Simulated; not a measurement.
**CuH₂O (doublet): wave-function methods side by side at distance Cu1–O2 = 2.205 Å, def2-SVP**

How much of the correlation energy of CuH₂O (doublet) does each wave-function method recover here?

The runs use an electronic-structure code, Gaussian basis; def2-SVP, core rule «outside noble gas», up to 10 orbitals frozen.

The runs, in order: UHF; CCSD(T) on ROHF; CCSD(T) on UHF; CISD as a restricted active space (open shells left free, so some higher excitations enter); CCSDT(Q) on ROHF; CCSDT(Q) on UHF; CASSCF and MRCISD+Q, 3 electrons in 3 orbitals; CASSCF and NEVPT2, 3 electrons in 3 orbitals; CASSCF and MRCISD+Q, 19 electrons in 12 orbitals; CASSCF and NEVPT2, 19 electrons in 12 orbitals.

2 further runs of the same task are left out: 2 set aside as unsound or not needed. Runs told in other sessions of the task aren't counted.

## Step 1: The system

The geometry derives from a PBE0/def2-TZVP stationary point (not a proven minimum). One bond is set to the value named and the two fragments are kept rigid.

4 atoms, charge 0, spin multiplicity 2.

Atoms are counted from 1 here; the program's logs count them from 0.

Bond lengths: Cu1–O2 2.205 Å, O2–H3 0.962 Å, O2–H4 0.962 Å. Angles: Cu1–O2–H3 126.1°, Cu1–O2–H4 126.1°, H3–O2–H4 107.8°.

In the tables R marks a restricted open-shell determinant and U an unrestricted one; 'pair' is the active space of 3 electrons in 3 orbitals; 'valence' is the active space of 19 electrons in 12 orbitals; energies count from the table's Hartree-Fock row.

## Step 2: UHF

in.yaml reads:

```yaml
crystal:
  periodic: [false, false, false]
  atoms:
    - {symbol: Cu, position_ang: [0.000000, 0.000000, 0.501057]}
    - {symbol: O, position_ang: [0.000000, 0.000000, -1.703951]}
    - {symbol: H, position_ang: [0.000000, -0.777006, -2.270953]}
    - {symbol: H, position_ang: [0.000000, 0.777006, -2.270953]}
basis:
  gaussian: {orbitals: def2-SVP}
magnetization: {spin_polarized: true, initial_magnetization: 1}
hamiltonian: {xc: hf}
output: {orbitals: {seedname: orbitals}}
```

The run is started by

```bash
> dft run in.yaml --threads 1 --pin off --events-out ev --progress --plain --max-ram 4096MiB --backend cpu
```

Output:

```text
Functional definition: HF
  name "HF"
  cite "Fock, Z. Phys. 61, 126 (1930) doi:10.1007/BF01340294"
  parent pbe
  exchange = exact_x
  correlation = 0
585 factors; integrals over basis functions are off by at most 7.3e-4 eV
mean field evaluation 1: about -46652.9237 eV, gradient 3.9e1 eV
mean field evaluation 2: about -46652.9714 eV, gradient 3.9e1 eV
mean field evaluation 4: about -46658.0066 eV, gradient 2.9e0 eV
mean field evaluation 8: about -46658.1019 eV, gradient 1.5e-1 eV
mean field evaluation 16: about -46651.2752 eV, gradient 4.2e1 eV
mean field evaluation 32: about -46657.5128 eV, gradient 1.4e0 eV
mean field evaluation 64: about -46657.4432 eV, gradient 7.0e-1 eV
mean field evaluation 96: about -46652.3858 eV, gradient 4.9e0 eV
mean field evaluation 128: about -46657.4661 eV, gradient 1.3e0 eV
mean field evaluation 160: about -46657.4711 eV, gradient 2.0e0 eV
mean field evaluation 192: about -46657.4384 eV, gradient 2.4e-1 eV
mean field -46658.10228617 eV, -1714.6536330192 hartree, gradient 1.2e-5 eV, S^2 0.751748; 10 other end points of the search recorded, 0 dependent functions left out
reference -46658.10228617 eV, -1714.6536330192 hartree; 20, 19 occupied and 35, 36 virtual orbitals, 585 factors
Total energy: -46658.10228617 eV, -1714.6536330192 hartree
```

Run time: 5.5 s. Hardware: 1 thread of AMD EPYC 7R13, shared host.

From the report: ⟨S²⟩ of the determinant 0.752 (pure doublet: 0.75).

## Step 3: CCSD(T) on ROHF

Edit in.yaml of step 2 so:

```diff
@@ -9,4 +9,4 @@
   gaussian: {orbitals: def2-SVP}
-magnetization: {spin_polarized: true, initial_magnetization: 1}
-hamiltonian: {xc: hf}
-output: {orbitals: {seedname: orbitals}}
+magnetization: {spin_polarized: false, initial_magnetization: 1}
+correlation: {method: ccsd_t, electrons: outside_noble_gas}
+output: {forces: true}
```

Same command.

Output, shortened:

```text
Functional definition: HF
  name "HF"
  cite "Fock, Z. Phys. 61, 126 (1930) doi:10.1007/BF01340294"
  parent pbe
[...]
585 factors; integrals over basis functions are off by at most 7.3e-4 eV
[...]
mean field -46658.09117517 eV, -1714.6532246975 hartree, gradient 2.3e-6 eV, S^2 0.750000; 18 other end points of the search recorded, 0 dependent functions left out
[...]
determinant -46658.09117517 eV, -1714.6532246975 hartree, with singles and doubles -46670.85765938 eV, -1715.1223843385 hartree
determinant -46657.59794392 eV, -1714.6350987834 hartree, with singles and doubles -46669.05480835 eV, -1715.0561307852 hartree
determinant -46657.43335937 eV, -1714.6290504127 hartree, with singles and doubles -46669.00628009 eV, -1715.0543474045 hartree
determinant -46657.39933886 eV, -1714.6278001819 hartree, with singles and doubles -46668.96218461 eV, -1715.0527269256 hartree
[...]
10 core orbitals not correlated: weight in the atoms' cores, before any rotation towards them, 1.000 or more for the frozen orbitals, at most 0.000 for the correlated occupied ones
reference -46658.09117517 eV, -1714.6532246975 hartree; 10, 9 occupied and 35, 36 virtual orbitals, 585 factors
second order -13.35740188 eV of doubles, -0.00507606 eV of singles
cycle   1  -12.77890409 eV  change    7.8e-7 eV  update   5.4e-6
[...]
cycle   4  -12.77890485 eV  change   -6.9e-7 eV  update   2.2e-6
perturbative correction -0.40321370 eV, -0.0148178302 hartree
[...]
Total energy: -46671.27329373 eV, -1715.1376586192 hartree
Atom 0 at     0.000000     0.000000     0.501057 Å, force    -0.000000    -0.000000    -0.180387 eV/Å
Atom 1 at     0.000000     0.000000    -1.703951 Å, force     0.000000    -0.000000     0.565834 eV/Å
Atom 2 at     0.000000    -0.777006    -2.270953 Å, force    -0.000000    -0.035261    -0.192723 eV/Å
Atom 3 at     0.000000     0.777006    -2.270953 Å, force     0.000000     0.035261    -0.192723 eV/Å
Dipole moment:     0.000000     0.000000    -0.870044 e Å
```

Run time: 34 s. Hardware: 1 thread of AMD EPYC 7R13, shared host; peak memory 0.25 GiB.

From the report: correlation -13.1821 eV; T1 0.028; largest double amplitude 0.04.

## Step 4: CCSD(T) on UHF

Edit in.yaml of step 3 so:

```diff
@@ -9,3 +9,3 @@
   gaussian: {orbitals: def2-SVP}
-magnetization: {spin_polarized: false, initial_magnetization: 1}
+magnetization: {spin_polarized: true, initial_magnetization: 1}
 correlation: {method: ccsd_t, electrons: outside_noble_gas}
```

The command is unchanged.

Output, shortened:

```text
Functional definition: HF
  name "HF"
  cite "Fock, Z. Phys. 61, 126 (1930) doi:10.1007/BF01340294"
  parent pbe
[...]
585 factors; integrals over basis functions are off by at most 7.3e-4 eV
[...]
mean field -46658.10228617 eV, -1714.6536330192 hartree, gradient 5.1e-6 eV, S^2 0.751748; 20 other end points of the search recorded, 0 dependent functions left out
determinant -46658.10228617 eV, -1714.6536330192 hartree, with singles and doubles -46670.85885930 eV, -1715.1224284349 hartree
determinant -46657.68172201 eV, -1714.6381775712 hartree, with singles and doubles -46669.10826271 eV, -1715.0580951967 hartree
determinant -46657.49954478 eV, -1714.6314826817 hartree, with singles and doubles -46669.05684072 eV, -1715.0562054736 hartree
determinant -46657.46519538 eV, -1714.6302203643 hartree, with singles and doubles -46669.01278209 eV, -1715.0545863489 hartree
[...]
10 core orbitals not correlated: weight in the atoms' cores, before any rotation towards them, 1.000 or more for the frozen orbitals, at most 0.000 for the correlated occupied ones
reference -46658.10228617 eV, -1714.6536330192 hartree; 10, 9 occupied and 35, 36 virtual orbitals, 585 factors
second order -13.35793530 eV of doubles, -0.00000000 eV of singles
cycle   1  -12.76738376 eV  change   -4.7e-7 eV  update   3.7e-6
[...]
cycle   4  -12.76738411 eV  change   -7.3e-7 eV  update   1.6e-6
perturbative correction -0.40495111 eV, -0.0148816789 hartree
[...]
Total energy: -46671.27462139 eV, -1715.1377074101 hartree
Atom 0 at     0.000000     0.000000     0.501057 Å, force    -0.000000    -0.000000    -0.181264 eV/Å
Atom 1 at     0.000000     0.000000    -1.703951 Å, force    -0.000000    -0.000000     0.566240 eV/Å
Atom 2 at     0.000000    -0.777006    -2.270953 Å, force     0.000000    -0.035130    -0.192488 eV/Å
Atom 3 at     0.000000     0.777006    -2.270953 Å, force     0.000000     0.035130    -0.192488 eV/Å
Dipole moment:    -0.000000    -0.000000    -0.870277 e Å
```

Wall time 34 s (1 thread of AMD EPYC 7R13, shared host); peak memory 0.25 GiB.

From the report: ⟨S²⟩ of the determinant 0.752 (pure doublet: 0.75); correlation -13.1723 eV; T1 0.027; largest double amplitude 0.04.

## Step 5: CISD as a restricted active space (open shells left free, so some higher excitations enter)

Edit in.yaml of step 4 so:

```diff
@@ -9,4 +9,3 @@
   gaussian: {orbitals: def2-SVP}
-magnetization: {spin_polarized: true, initial_magnetization: 1}
-correlation: {method: ccsd_t, electrons: outside_noble_gas}
-output: {forces: true}
+magnetization: {spin_polarized: false, initial_magnetization: 1}
+correlation: {active_space: {ras: {orbitals: [9, 1, 35], electrons: 19, max_holes: 2, max_particles: 2}, fixed_orbitals: true}}
```

The command is unchanged.

Output, shortened:

```text
Functional definition: HF
  name "HF"
  cite "Fock, Z. Phys. 61, 126 (1930) doi:10.1007/BF01340294"
  parent pbe
[...]
585 factors; integrals over basis functions are off by at most 7.3e-4 eV
[...]
mean field -46658.09117517 eV, -1714.6532246975 hartree, gradient 2.3e-6 eV, S^2 0.750000; 16 other end points of the search recorded, 0 dependent functions left out
reference -46658.09117517 eV, -1714.6532246975 hartree; 20, 19 occupied and 35, 36 virtual orbitals, 585 factors
state -46669.81138423 eV, -1715.0839344361 hartree
Total energy: -46669.81138423 eV, -1715.0839344361 hartree
```

Wall time 19 s (1 thread of AMD EPYC 7R13, shared host).

From the report: 64,955 determinants.

## Step 6: CCSDT(Q) on ROHF

Edit in.yaml of step 5 so:

```diff
@@ -10,2 +10,2 @@
 magnetization: {spin_polarized: false, initial_magnetization: 1}
-correlation: {active_space: {ras: {orbitals: [9, 1, 35], electrons: 19, max_holes: 2, max_particles: 2}, fixed_orbitals: true}}
+correlation: {method: ccsdt_q, electrons: outside_noble_gas}
```

The run is started by

```bash
> dft run in.yaml --threads 2 --pin off --events-out ev --progress --plain --max-ram 24576MiB --backend cuda --devices 0, --max-vram 18GiB
```

Output, shortened:

```text
Functional definition: HF
  name "HF"
  cite "Fock, Z. Phys. 61, 126 (1930) doi:10.1007/BF01340294"
  parent pbe
[...]
996 factors; integrals over basis functions are off by at most 1.3e-7 eV
[...]
mean field -46658.09137386 eV, -1714.6532319992 hartree, gradient 2.3e-6 eV, S^2 0.750000; 17 other end points of the search recorded, 0 dependent functions left out
[...]
determinant -46658.09137386 eV, -1714.6532319992 hartree, with singles and doubles -46670.85787673 eV, -1715.1223923263 hartree
determinant -46657.59806057 eV, -1714.6351030700 hartree, with singles and doubles -46669.05494977 eV, -1715.0561359825 hartree
determinant -46657.43347730 eV, -1714.6290547466 hartree, with singles and doubles -46669.00642472 eV, -1715.0543527196 hartree
determinant -46657.39946229 eV, -1714.6278047178 hartree, with singles and doubles -46668.96233583 eV, -1715.0527324831 hartree
[...]
determinant -46657.18067198 eV, -1714.6197643223 hartree, with singles and doubles -46670.74494532 eV, -1715.1182421732 hartree
determinant -46658.09137386 eV, -1714.6532319992 hartree, with singles and doubles -46670.87029606 eV, -1715.1228487280 hartree
determinant -46657.18067198 eV, -1714.6197643223 hartree, with singles and doubles -46670.81555903 eV, -1715.1208371794 hartree
10 core orbitals not correlated: weight in the atoms' cores, before any rotation towards them, 1.000 or more for the frozen orbitals, at most 0.000 for the correlated occupied ones
reference -46658.09137386 eV, -1714.6532319992 hartree; 10, 9 occupied and 35, 36 virtual orbitals, 996 factors
second order -13.35745972 eV of doubles, -0.00507604 eV of singles
cycle   1  -12.24653312 eV  change     1.1e0 eV  update   1.2e-1
[...]
cycle  26  -13.18357193 eV  change    2.9e-7 eV  update   2.3e-6
perturbative correction 0.05997257 eV, 0.0022039513 hartree
Total energy: -46671.21497323 eV, -1715.1355153803 hartree
```

Wall time 30 s (1 × H100 (card shared with other runs) with 2 threads of AMD EPYC 7R13, shared host); peak host memory 1 GiB.

From the report: correlation -13.1236 eV; T1 0.026; largest double amplitude 0.05.

## Step 7: CCSDT(Q) on UHF

Edit in.yaml of step 6 so:

```diff
@@ -9,3 +9,3 @@
   gaussian: {orbitals: def2-SVP}
-magnetization: {spin_polarized: false, initial_magnetization: 1}
+magnetization: {spin_polarized: true, initial_magnetization: 1}
 correlation: {method: ccsdt_q, electrons: outside_noble_gas}
```

Same command.

Output, shortened:

```text
Functional definition: HF
  name "HF"
  cite "Fock, Z. Phys. 61, 126 (1930) doi:10.1007/BF01340294"
  parent pbe
[...]
996 factors; integrals over basis functions are off by at most 1.3e-7 eV
[...]
mean field -46658.10248500 eV, -1714.6536403260 hartree, gradient 5.5e-6 eV, S^2 0.751748; 20 other end points of the search recorded, 0 dependent functions left out
determinant -46658.10248500 eV, -1714.6536403260 hartree, with singles and doubles -46670.85907641 eV, -1715.1224364135 hartree
determinant -46657.68184047 eV, -1714.6381819246 hartree, with singles and doubles -46669.10839911 eV, -1715.0581002095 hartree
determinant -46657.49966322 eV, -1714.6314870340 hartree, with singles and doubles -46669.05698585 eV, -1715.0562108069 hartree
determinant -46657.46531936 eV, -1714.6302249205 hartree, with singles and doubles -46669.01293349 eV, -1715.0545919128 hartree
[...]
determinant -46657.37775901 eV, -1714.6270071373 hartree, with singles and doubles -46670.72796765 eV, -1715.1176182554 hartree
determinant -46658.10248500 eV, -1714.6536403260 hartree, with singles and doubles -46670.86988614 eV, -1715.1228336640 hartree
determinant -46657.37775901 eV, -1714.6270071373 hartree, with singles and doubles -46670.79882775 eV, -1715.1202223163 hartree
10 core orbitals not correlated: weight in the atoms' cores, before any rotation towards them, 1.000 or more for the frozen orbitals, at most 0.000 for the correlated occupied ones
reference -46658.10248500 eV, -1714.6536403260 hartree; 10, 9 occupied and 35, 36 virtual orbitals, 996 factors
second order -13.35799314 eV of doubles, -0.00000000 eV of singles
cycle   1  -12.24055176 eV  change     1.1e0 eV  update   1.2e-1
[...]
cycle  26  -13.17356714 eV  change    6.8e-7 eV  update   2.3e-6
perturbative correction 0.04533854 eV, 0.0016661606 hartree
Total energy: -46671.23071360 eV, -1715.1360938286 hartree
```

Run time: 25 s. Hardware: 1 × H100 (card shared with other runs) with 2 threads of AMD EPYC 7R13, shared host; peak host memory 0.94 GiB.

From the report: ⟨S²⟩ of the determinant 0.752 (pure doublet: 0.75); correlation -13.1282 eV; T1 0.025; largest double amplitude 0.05.

(Part 1 of 2 ends here.)
